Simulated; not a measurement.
# CH₉BSi₃: single points with varied inputs

How do the results and run time of CH₉BSi₃ respond when the settings are drawn wide?

Program: an electronic-structure code, Gaussian basis. Level of theory: the settings change from run to run. These are calculated values, not measurements.

## Step 1: The molecule

An earlier PBE0-D4 in a triple-zeta def2 set relaxation fixed the geometry.

14 atoms, charge 0, spin multiplicity 1.

Atoms are counted from 1 here; the program's logs count them from 0.

Bond lengths: Si1–Si2 2.345 Å, Si1–H6 1.488 Å, Si1–H7 1.488 Å, Si1–H8 1.488 Å, Si2–B3 1.978 Å, Si2–H9 1.493 Å, Si2–H10 1.491 Å, B3–C4 1.489 Å, B3–Si5 1.905 Å, C4–Si5 2.022 Å, C4–H11 1.089 Å, C4–H12 1.094 Å, Si5–H13 1.480 Å, Si5–H14 1.486 Å. Angles: Si2–Si1–H6 110.3°, Si2–Si1–H7 110.8°, Si2–Si1–H8 110.3°, H6–Si1–H7 108.5°, H6–Si1–H8 108.4°, H7–Si1–H8 108.4°, Si1–Si2–B3 106.8°, Si1–Si2–H9 108.2°, Si1–Si2–H10 107.6°, B3–Si2–H9 113.8°, B3–Si2–H10 112.0°, H9–Si2–H10 108.3°, Si2–B3–C4 135.9°, Si2–B3–Si5 138.7°, C4–B3–Si5 71.9°, B3–C4–Si5 63.6°, B3–C4–H11 123.0°, B3–C4–H12 124.3° and more.

## Step 2: B2PLYP/def2-TZVP

Options: atoms shaken by 0.15 Å, finite nuclei.

in.yaml

```yaml
crystal:
  periodic: [false, false, false]
  atoms:
    - {symbol: Si, position_ang: [-2.284329, 1.757086, 1.164750]}
    - {symbol: Si, position_ang: [-0.604289, 1.133678, -0.487570]}
    - {symbol: B, position_ang: [0.678774, -0.490609, -0.283381]}
    - {symbol: C, position_ang: [1.022710, -2.130550, -0.564322]}
    - {symbol: Si, position_ang: [2.112365, -0.726097, 0.027352]}
    - {symbol: H, position_ang: [-1.084122, 1.587046, 2.579890]}
    - {symbol: H, position_ang: [-3.120832, 2.899525, 0.832444]}
    - {symbol: H, position_ang: [-3.047283, 0.214064, 1.422537]}
    - {symbol: H, position_ang: [-1.320193, 0.563585, -1.988575]}
    - {symbol: H, position_ang: [0.035611, 1.975826, -1.046063]}
    - {symbol: H, position_ang: [0.396963, -2.291852, -2.227074]}
    - {symbol: H, position_ang: [1.068233, -2.894422, -0.087821]}
    - {symbol: H, position_ang: [2.822675, -2.031216, 0.934875]}
    - {symbol: H, position_ang: [3.380305, -0.258027, -0.650503]}
basis:
  gaussian: {orbitals: def2-TZVP, nuclear_model: gaussian}
hamiltonian: {xc: {name: B2PLYP}}
```

Started as:

```sh
> dft run in.yaml --threads 4 --pin off --events-out ev --progress --plain --max-ram 10444MiB
```

Standard output:

```text
Functional definition: B2PLYP
  name "B2PLYP"
  cite "Grimme, J. Chem. Phys. 124, 034108 (2006) doi:10.1063/1.2148954"
  cite "Becke, Phys. Rev. A 38, 3098 (1988) doi:10.1103/PhysRevA.38.3098"
  cite "Lee, Yang & Parr, Phys. Rev. B 37, 785 (1988) doi:10.1103/PhysRevB.37.785"
  parameter a = 0.53
  parameter c = 0.27
  exchange = (1 - a)*b88_x + a*exact_x
  correlation = (1 - c)*lyp_c + c*(mp2_os + mp2_ss)
1510 factors; integrals over basis functions are off by at most 1.1e-3 eV
mean field evaluation 1: about -25454.4965 eV, gradient 4.9e1 eV
mean field evaluation 2: about -25454.6515 eV, gradient 4.9e1 eV
mean field evaluation 4: about -25461.7571 eV, gradient 7.2e0 eV
mean field evaluation 8: about -25461.9332 eV, gradient 6.3e-1 eV
mean field evaluation 16: about -25461.9351 eV, gradient 1.1e-3 eV
mean field -25461.93513051 eV, -935.7088573268 hartree, gradient 2.7e-6 eV, S^2 0.000000; 0 other end points of the search recorded, 0 dependent functions left out; unrestricted orbitals would lower it
17 core orbitals not correlated: weight in the atoms' cores, before any rotation towards them, 1.000 or more for the frozen orbitals, at most 0.000 for the correlated occupied ones
reference -25461.93536278 eV, -935.7088658624 hartree; 14, 14 occupied and 196, 196 virtual orbitals, 1510 factors
second order -22.53212334 eV of doubles, -0.00000000 eV of singles
Total energy: -25468.01903608 eV, -935.9324367326 hartree
```

Wall time 7.5 s (4 threads of Arm Neoverse V1, shared host).

## Step 3: PBE0-DH/cc-pVTZ

Options: the search for lower states set to full.

in.yaml

```yaml
crystal:
  periodic: [false, false, false]
  atoms:
    - {symbol: Si, position_ang: [-2.105546, 1.465197, 1.086024]}
    - {symbol: Si, position_ang: [-0.619765, 1.061034, -0.683007]}
    - {symbol: B, position_ang: [0.473649, -0.502652, -0.163445]}
    - {symbol: C, position_ang: [0.756680, -1.847358, -0.737229]}
    - {symbol: Si, position_ang: [2.299353, -0.920609, 0.184480]}
    - {symbol: H, position_ang: [-1.354058, 1.720270, 2.344620]}
    - {symbol: H, position_ang: [-2.960615, 2.648862, 0.797829]}
    - {symbol: H, position_ang: [-2.989903, 0.287096, 1.298366]}
    - {symbol: H, position_ang: [-1.420731, 0.850694, -1.924775]}
    - {symbol: H, position_ang: [0.209985, 2.286324, -0.862978]}
    - {symbol: H, position_ang: [0.453048, -2.138702, -1.741111]}
    - {symbol: H, position_ang: [1.021006, -2.727596, -0.143058]}
    - {symbol: H, position_ang: [2.806766, -1.980472, 1.083948]}
    - {symbol: H, position_ang: [3.417231, -0.231188, -0.510864]}
basis:
  gaussian: {orbitals: cc-pVTZ}
hamiltonian: {xc: {name: PBE0-DH}}
scf: {lower_state_search: full}
output: {forces: true}
```

The command is unchanged.

Standard output, cut to the lines that bear on the results:

```text
Functional definition: PBE0-DH
  name "PBE0-DH"
  cite "Brémond & Adamo, J. Chem. Phys. 135, 024106 (2011) doi:10.1063/1.3604569"
  cite "Perdew, Burke & Ernzerhof, Phys. Rev. Lett. 77, 3865 (1996) doi:10.1103/PhysRevLett.77.3865"
[...]
1634 factors; integrals over basis functions are off by at most 8.8e-4 eV
[...]
mean field -25475.58647942 eV, -936.2105351460 hartree, gradient 6.1e-6 eV, S^2 0.000000; 0 other end points of the search recorded, 0 dependent functions left out
17 core orbitals not correlated: weight in the atoms' cores, before any rotation towards them, 1.000 or more for the frozen orbitals, at most 0.000 for the correlated occupied ones
reference -25475.58650788 eV, -936.2105361917 hartree; 14, 14 occupied and 257, 257 virtual orbitals, 1634 factors
second order -22.22357032 eV of doubles, -0.00000000 eV of singles
[...]
Atom 4 at     2.299353    -0.920609     0.184480 Å, force     0.082196    -0.043615    -0.002655 eV/Å
Atom 5 at    -1.354058     1.720270     2.344620 Å, force    -0.027504    -0.007519    -0.041990 eV/Å
Atom 6 at    -2.960615     2.648862     0.797829 Å, force     0.028961    -0.043273     0.013017 eV/Å
Atom 7 at    -2.989903     0.287096     1.298366 Å, force     0.029814     0.041045    -0.004895 eV/Å
Atom 8 at    -1.420731     0.850694    -1.924775 Å, force     0.033494     0.004866     0.040060 eV/Å
Atom 9 at     0.209985     2.286324    -0.862978 Å, force    -0.023367    -0.043134     0.000464 eV/Å
Atom 10 at     0.453048    -2.138702    -1.741111 Å, force     0.041749     0.046283     0.132495 eV/Å
Atom 11 at     1.021006    -2.727596    -0.143058 Å, force    -0.026865     0.121427    -0.052966 eV/Å
Atom 12 at     2.806766    -1.980472     1.083948 Å, force    -0.018668     0.046264    -0.035919 eV/Å
Atom 13 at     3.417231    -0.231188    -0.510864 Å, force    -0.039943    -0.023842     0.034001 eV/Å
Dipole moment:     0.219253    -0.235339    -0.028879 e Å
```

Run time: 23 s. Hardware: 4 threads of Arm Neoverse V1, shared host; peak memory 0.97 GiB.

Largest force 0.146 eV/Å, dipole 1.55 D.

## Step 4: RPA/cc-pVTZ

Options: unrestricted orbitals, atoms shaken by 0.08 Å.

in.yaml

```yaml
crystal:
  periodic: [false, false, false]
  atoms:
    - {symbol: Si, position_ang: [-1.964179, 1.410151, 0.979068]}
    - {symbol: Si, position_ang: [-0.819722, 1.161205, -0.727559]}
    - {symbol: B, position_ang: [0.432585, -0.498100, -0.173533]}
    - {symbol: C, position_ang: [0.830729, -1.778011, -0.775557]}
    - {symbol: Si, position_ang: [2.356840, -0.909101, 0.199824]}
    - {symbol: H, position_ang: [-1.360464, 1.675575, 2.399933]}
    - {symbol: H, position_ang: [-2.987851, 2.636122, 0.824110]}
    - {symbol: H, position_ang: [-3.064819, 0.199912, 1.327497]}
    - {symbol: H, position_ang: [-1.385028, 0.768613, -1.911962]}
    - {symbol: H, position_ang: [0.066294, 2.197123, -0.847586]}
    - {symbol: H, position_ang: [0.496240, -2.009570, -1.779501]}
    - {symbol: H, position_ang: [0.894459, -2.721051, -0.192497]}
    - {symbol: H, position_ang: [2.741110, -2.029474, 1.248827]}
    - {symbol: H, position_ang: [3.516024, -0.157097, -0.535875]}
basis:
  gaussian: {orbitals: cc-pVTZ}
magnetization: {spin_polarized: true, initial_magnetization: 0}
hamiltonian: {xc: {name: HF}}
correlation: {method: rpa}
```

Launched as before.

Standard output:

```text
Functional definition: HF
  name "HF"
  cite "Fock, Z. Phys. 61, 126 (1930) doi:10.1007/BF01340294"
  parent pbe
  exchange = exact_x
  correlation = 0
1635 factors; integrals over basis functions are off by at most 1.0e-3 eV
mean field evaluation 1: about -25424.6466 eV, gradient 2.3e1 eV
mean field evaluation 2: about -25424.6590 eV, gradient 2.3e1 eV
mean field evaluation 4: about -25428.5116 eV, gradient 3.1e0 eV
mean field evaluation 8: about -25428.6155 eV, gradient 5.4e-4 eV
mean field evaluation 16: about -25427.4411 eV, gradient 5.4e0 eV
mean field -25428.61548107 eV, -934.4843827946 hartree, gradient 3.3e-6 eV, S^2 0.000000; 2 other end points of the search recorded, 0 dependent functions left out
17 core orbitals not correlated: weight in the atoms' cores, before any rotation towards them, 1.000 or more for the frozen orbitals, at most 0.000 for the correlated occupied ones
reference -25428.61548107 eV, -934.4843827946 hartree; 14, 14 occupied and 257, 257 virtual orbitals, 1635 factors
Total energy: -25451.64121415 eV, -935.3305628780 hartree
```

It took 12 s on 4 threads of Arm Neoverse V1, shared host; peak memory 0.9 GiB.

⟨S²⟩ 0.000.

## Step 5: HSE06/6-31G*

This run has D3(BJ) dispersion.

in.yaml

```yaml
crystal:
  periodic: [false, false, false]
  atoms:
    - {symbol: Si, position_ang: [-2.105546, 1.465197, 1.086024]}
    - {symbol: Si, position_ang: [-0.619765, 1.061034, -0.683007]}
    - {symbol: B, position_ang: [0.473649, -0.502652, -0.163445]}
    - {symbol: C, position_ang: [0.756680, -1.847358, -0.737229]}
    - {symbol: Si, position_ang: [2.299353, -0.920609, 0.184480]}
    - {symbol: H, position_ang: [-1.354058, 1.720270, 2.344620]}
    - {symbol: H, position_ang: [-2.960615, 2.648862, 0.797829]}
    - {symbol: H, position_ang: [-2.989903, 0.287096, 1.298366]}
    - {symbol: H, position_ang: [-1.420731, 0.850694, -1.924775]}
    - {symbol: H, position_ang: [0.209985, 2.286324, -0.862978]}
    - {symbol: H, position_ang: [0.453048, -2.138702, -1.741111]}
    - {symbol: H, position_ang: [1.021006, -2.727596, -0.143058]}
    - {symbol: H, position_ang: [2.806766, -1.980472, 1.083948]}
    - {symbol: H, position_ang: [3.417231, -0.231188, -0.510864]}
basis:
  gaussian: {orbitals: "6-31G*"}
hamiltonian: {xc: {name: HSE06}, dispersion: d3bj}
output: {forces: true}
```

The command is unchanged.

Standard output, cut to the lines that bear on the results:

```text
Functional definition: HSE06
  name "HSE06"
  cite "Heyd, Scuseria & Ernzerhof, J. Chem. Phys. 118, 8207 (2003) doi:10.1063/1.1564060"
  cite "Krukau, Vydrov, Izmaylov & Scuseria, J. Chem. Phys. 125, 224106 (2006) doi:10.1063/1.2404663"
  cite "Heyd & Scuseria, J. Chem. Phys. 120, 7274 (2004) doi:10.1063/1.1668634"
  cite "Ernzerhof & Perdew, J. Chem. Phys. 109, 3313 (1998) doi:10.1063/1.476928"
  cite "Perdew, Burke & Ernzerhof, Phys. Rev. Lett. 77, 3865 (1996) doi:10.1103/PhysRevLett.77.3865"
  parent pbe
[...]
  # The whole range is PBE's own exchange, as in plane waves. The composition of these papers is wPBEh.
[...]
1066 factors; integrals over basis functions are off by at most 1.0e-3 eV
167 factors; integrals over basis functions are off by at most 3.3e-7 eV
[...]
Atom 4 at     2.299353    -0.920609     0.184480 Å, force     0.157216     0.145566     0.021569 eV/Å
Atom 5 at    -1.354058     1.720270     2.344620 Å, force     0.018469     0.010567     0.058819 eV/Å
Atom 6 at    -2.960615     2.648862     0.797829 Å, force    -0.043939     0.046343     0.002885 eV/Å
Atom 7 at    -2.989903     0.287096     1.298366 Å, force    -0.042800    -0.041485     0.023128 eV/Å
Atom 8 at    -1.420731     0.850694    -1.924775 Å, force    -0.027357     0.004325    -0.055683 eV/Å
Atom 9 at     0.209985     2.286324    -0.862978 Å, force     0.021827     0.058969    -0.023702 eV/Å
Atom 10 at     0.453048    -2.138702    -1.741111 Å, force     0.003105    -0.017589    -0.116215 eV/Å
Atom 11 at     1.021006    -2.727596    -0.143058 Å, force    -0.090354    -0.094917     0.017772 eV/Å
Atom 12 at     2.806766    -1.980472     1.083948 Å, force     0.038959    -0.061915     0.028693 eV/Å
Atom 13 at     3.417231    -0.231188    -0.510864 Å, force     0.069654     0.022666    -0.014235 eV/Å
Dipole moment:     0.189373    -0.254230    -0.034492 e Å
```

Wall time 2.2 s (4 threads of Arm Neoverse V1, shared host).

Largest force 0.215 eV/Å, dipole 1.53 D.

## Step 6: PBE0/aug-cc-pVTZ

Set apart from the defaults: atoms shaken by 0.08 Å, high accuracy.

in.yaml

```yaml
crystal:
  periodic: [false, false, false]
  atoms:
    - {symbol: Si, position_ang: [-2.171943, 1.508471, 1.130120]}
    - {symbol: Si, position_ang: [-0.649989, 1.067872, -0.630122]}
    - {symbol: B, position_ang: [0.510249, -0.544815, -0.132281]}
    - {symbol: C, position_ang: [0.618656, -1.925441, -0.827094]}
    - {symbol: Si, position_ang: [2.247949, -0.952355, 0.189530]}
    - {symbol: H, position_ang: [-1.266032, 1.733209, 2.285361]}
    - {symbol: H, position_ang: [-2.773453, 2.634505, 0.912508]}
    - {symbol: H, position_ang: [-2.917809, 0.214246, 1.291106]}
    - {symbol: H, position_ang: [-1.325706, 0.937698, -1.843091]}
    - {symbol: H, position_ang: [0.139908, 2.280933, -1.012869]}
    - {symbol: H, position_ang: [0.473631, -2.080474, -1.674302]}
    - {symbol: H, position_ang: [0.999174, -2.669064, -0.220416]}
    - {symbol: H, position_ang: [2.684105, -1.934363, 1.158667]}
    - {symbol: H, position_ang: [3.444277, -0.288019, -0.397925]}
basis:
  gaussian: {orbitals: aug-cc-pVTZ}
hamiltonian: {xc: {name: PBE0}}
accuracy: high
output: {forces: true}
```

The command is unchanged.

Standard output, cut to the lines that bear on the results:

```text
Functional definition: PBE0
  name "PBE0"
  cite "Adamo & Barone, J. Chem. Phys. 110, 6158 (1999) doi:10.1063/1.478522"
  cite "Perdew, Burke & Ernzerhof, Phys. Rev. Lett. 77, 3865 (1996) doi:10.1103/PhysRevLett.77.3865"
  parent pbe
[...]
6729 factors; integrals over basis functions are off by at most 3.6e-9 eV
[...]
mean field -25477.52384883 eV, -936.2817321586 hartree, gradient 6.1e-8 eV, S^2 0.000000; 0 other end points of the search recorded, 0 dependent functions left out
[...]
reference -25477.52385837 eV, -936.2817325091 hartree; 31, 31 occupied and 418, 418 virtual orbitals, 6729 factors
Total energy: -25477.52385837 eV, -936.2817325091 hartree
Atom 0 at    -2.171943     1.508471     1.130120 Å, force     3.472629    -4.702801     0.468913 eV/Å
Atom 1 at    -0.649989     1.067872    -0.630122 Å, force     1.363010    -0.008378     1.430742 eV/Å
[...]
Atom 4 at     2.247949    -0.952355     0.189530 Å, force     1.239883    -0.100644    -0.145413 eV/Å
Atom 5 at    -1.266032     1.733209     2.285361 Å, force    -0.098955    -0.111365     0.293649 eV/Å
Atom 6 at    -2.773453     2.634505     0.912508 Å, force    -2.969581     4.337681    -0.870042 eV/Å
Atom 7 at    -2.917809     0.214246     1.291106 Å, force    -0.244669     0.468107     0.122546 eV/Å
Atom 8 at    -1.325706     0.937698    -1.843091 Å, force    -1.314296    -0.622317    -1.807409 eV/Å
Atom 9 at     0.139908     2.280933    -1.012869 Å, force     0.217785     0.099999     0.477811 eV/Å
Atom 10 at     0.473631    -2.080474    -1.674302 Å, force    -2.734309    -2.720431   -13.436926 eV/Å
Atom 11 at     0.999174    -2.669064    -0.220416 Å, force     0.610912    -2.387606     0.980328 eV/Å
Atom 12 at     2.684105    -1.934363     1.158667 Å, force     0.180794    -0.731820     0.284949 eV/Å
Atom 13 at     3.444277    -0.288019    -0.397925 Å, force    -0.090960     0.081618    -0.051255 eV/Å
Dipole moment:     0.147647    -0.197872     0.067379 e Å
```

Wall time 2 min (4 threads of Arm Neoverse V1, shared host); peak memory 8 GiB.

Largest force 15.480 eV/Å, dipole 1.23 D.

## Step 7: wB97M-V/aug-cc-pVDZ

Set apart from the defaults: relativity set to scalar.

in.yaml

```yaml
crystal:
  periodic: [false, false, false]
  atoms:
    - {symbol: Si, position_ang: [-2.105546, 1.465197, 1.086024]}
    - {symbol: Si, position_ang: [-0.619765, 1.061034, -0.683007]}
    - {symbol: B, position_ang: [0.473649, -0.502652, -0.163445]}
    - {symbol: C, position_ang: [0.756680, -1.847358, -0.737229]}
    - {symbol: Si, position_ang: [2.299353, -0.920609, 0.184480]}
    - {symbol: H, position_ang: [-1.354058, 1.720270, 2.344620]}
    - {symbol: H, position_ang: [-2.960615, 2.648862, 0.797829]}
    - {symbol: H, position_ang: [-2.989903, 0.287096, 1.298366]}
    - {symbol: H, position_ang: [-1.420731, 0.850694, -1.924775]}
    - {symbol: H, position_ang: [0.209985, 2.286324, -0.862978]}
    - {symbol: H, position_ang: [0.453048, -2.138702, -1.741111]}
    - {symbol: H, position_ang: [1.021006, -2.727596, -0.143058]}
    - {symbol: H, position_ang: [2.806766, -1.980472, 1.083948]}
    - {symbol: H, position_ang: [3.417231, -0.231188, -0.510864]}
basis:
  gaussian: {orbitals: aug-cc-pVDZ}
hamiltonian: {xc: {name: wB97M-V}, pseudopotentials: {relativity: scalar}}
output: {forces: true}
```

The command is unchanged.

Standard output, cut to the lines that bear on the results:

```text
Functional definition: wB97M-V
  name "wB97M-V"
  cite "Mardirossian & Head-Gordon, J. Chem. Phys. 144, 214110 (2016) doi:10.1063/1.4952647"
  cite "Becke, J. Chem. Phys. 107, 8554 (1997) doi:10.1063/1.475007"
  cite "Vydrov & Van Voorhis, J. Chem. Phys. 133, 244103 (2010) doi:10.1063/1.3521275"
  # Of w^i u^j: cxij and so on, Table III.
[...]
  gx(w, u) = 1 - cx + cx01*u + cx10*w
  gss(w, u) = css00 + css04*u^4 + css10*w + css20*w^2 + css43*w^4*u^3
  gos(w, u) = cos00 + cos10*w + (cos20 + cos21*u)*w^2 + (cos60 + cos61*u)*w^6
[...]
      + integral(e_c_pw_mod_opposite_spin*gos(b97_w_opposite, b97_u_opposite)) + vv10(b, c)
2057 factors; integrals over basis functions are off by at most 6.9e-4 eV
927 factors; integrals over basis functions are off by at most 4.4e-6 eV
[...]
Atom 4 at     2.299353    -0.920609     0.184480 Å, force     0.322518     0.135532     0.183630 eV/Å
Atom 5 at    -1.354058     1.720270     2.344620 Å, force     0.042079     0.009603     0.053562 eV/Å
Atom 6 at    -2.960615     2.648862     0.797829 Å, force    -0.030138     0.045040    -0.013700 eV/Å
Atom 7 at    -2.989903     0.287096     1.298366 Å, force    -0.033468    -0.058253     0.005145 eV/Å
Atom 8 at    -1.420731     0.850694    -1.924775 Å, force    -0.025898    -0.022982    -0.048179 eV/Å
Atom 9 at     0.209985     2.286324    -0.862978 Å, force     0.044594     0.046010    -0.004851 eV/Å
Atom 10 at     0.453048    -2.138702    -1.741111 Å, force    -0.047939    -0.030420    -0.176340 eV/Å
Atom 11 at     1.021006    -2.727596    -0.143058 Å, force     0.013780    -0.129773     0.081030 eV/Å
Atom 12 at     2.806766    -1.980472     1.083948 Å, force     0.011698    -0.030605     0.015143 eV/Å
Atom 13 at     3.417231    -0.231188    -0.510864 Å, force     0.032404     0.009323    -0.040128 eV/Å
Dipole moment:     0.223170    -0.219951    -0.021036 e Å
```

Wall time 19 s (4 threads of Arm Neoverse V1, shared host); peak memory 1.1 GiB.

Largest force 0.395 eV/Å, dipole 1.51 D.

## Step 8: wB97X/def2-SVP

Options: unrestricted orbitals, atoms shaken by 0.03 Å, relativity set to none, the search for lower states set to full.

in.yaml

```yaml
crystal:
  periodic: [false, false, false]
  atoms:
    - {symbol: Si, position_ang: [-2.080903, 1.468361, 1.059132]}
    - {symbol: Si, position_ang: [-0.594847, 1.000333, -0.727093]}
    - {symbol: B, position_ang: [0.441605, -0.522087, -0.155780]}
    - {symbol: C, position_ang: [0.798634, -1.874998, -0.732722]}
    - {symbol: Si, position_ang: [2.328101, -0.955762, 0.194711]}
    - {symbol: H, position_ang: [-1.400882, 1.683581, 2.354620]}
    - {symbol: H, position_ang: [-2.971239, 2.644946, 0.811235]}
    - {symbol: H, position_ang: [-3.001740, 0.267696, 1.339721]}
    - {symbol: H, position_ang: [-1.415601, 0.885792, -1.921531]}
    - {symbol: H, position_ang: [0.231724, 2.269853, -0.881409]}
    - {symbol: H, position_ang: [0.455200, -2.116332, -1.770452]}
    - {symbol: H, position_ang: [1.000677, -2.710237, -0.164967]}
    - {symbol: H, position_ang: [2.762315, -1.931919, 1.086786]}
    - {symbol: H, position_ang: [3.404381, -0.230557, -0.508794]}
basis:
  gaussian: {orbitals: def2-SVP}
magnetization: {spin_polarized: true, initial_magnetization: 0}
hamiltonian: {xc: {name: wB97X}, pseudopotentials: {relativity: none}}
scf: {lower_state_search: full}
```

The command is unchanged.

Standard output, cut to the lines that bear on the results:

```text
Functional definition: wB97X
  name "wB97X"
  cite "Chai & Head-Gordon, J. Chem. Phys. 128, 084106 (2008) doi:10.1063/1.2834918"
  cite "Becke, J. Chem. Phys. 107, 8554 (1997) doi:10.1063/1.475007"
[...]
  # The coefficients of nought are those of the uniform gas.
[...]
      + exact_x_lr(omega)
[...]
      + integral(e_c_pw_opposite_spin*poly(b97_u_opposite, 1, cos1, cos2, cos3, cos4))
1255 factors; integrals over basis functions are off by at most 1.1e-3 eV
472 factors; integrals over basis functions are off by at most 6.5e-6 eV
[...]
mean field -25480.72052492 eV, -936.3992078379 hartree, gradient 5.7e-5 eV, S^2 0.000000; 0 other end points of the search recorded, 0 dependent functions left out
reference -25480.72048583 eV, -936.3992064015 hartree; 31, 31 occupied and 96, 96 virtual orbitals, 1255 factors
Total energy: -25480.72048583 eV, -936.3992064015 hartree
```

It took 9.5 s on 4 threads of Arm Neoverse V1, shared host.

⟨S²⟩ 0.000.

(Part 1 of 2 ends here.)
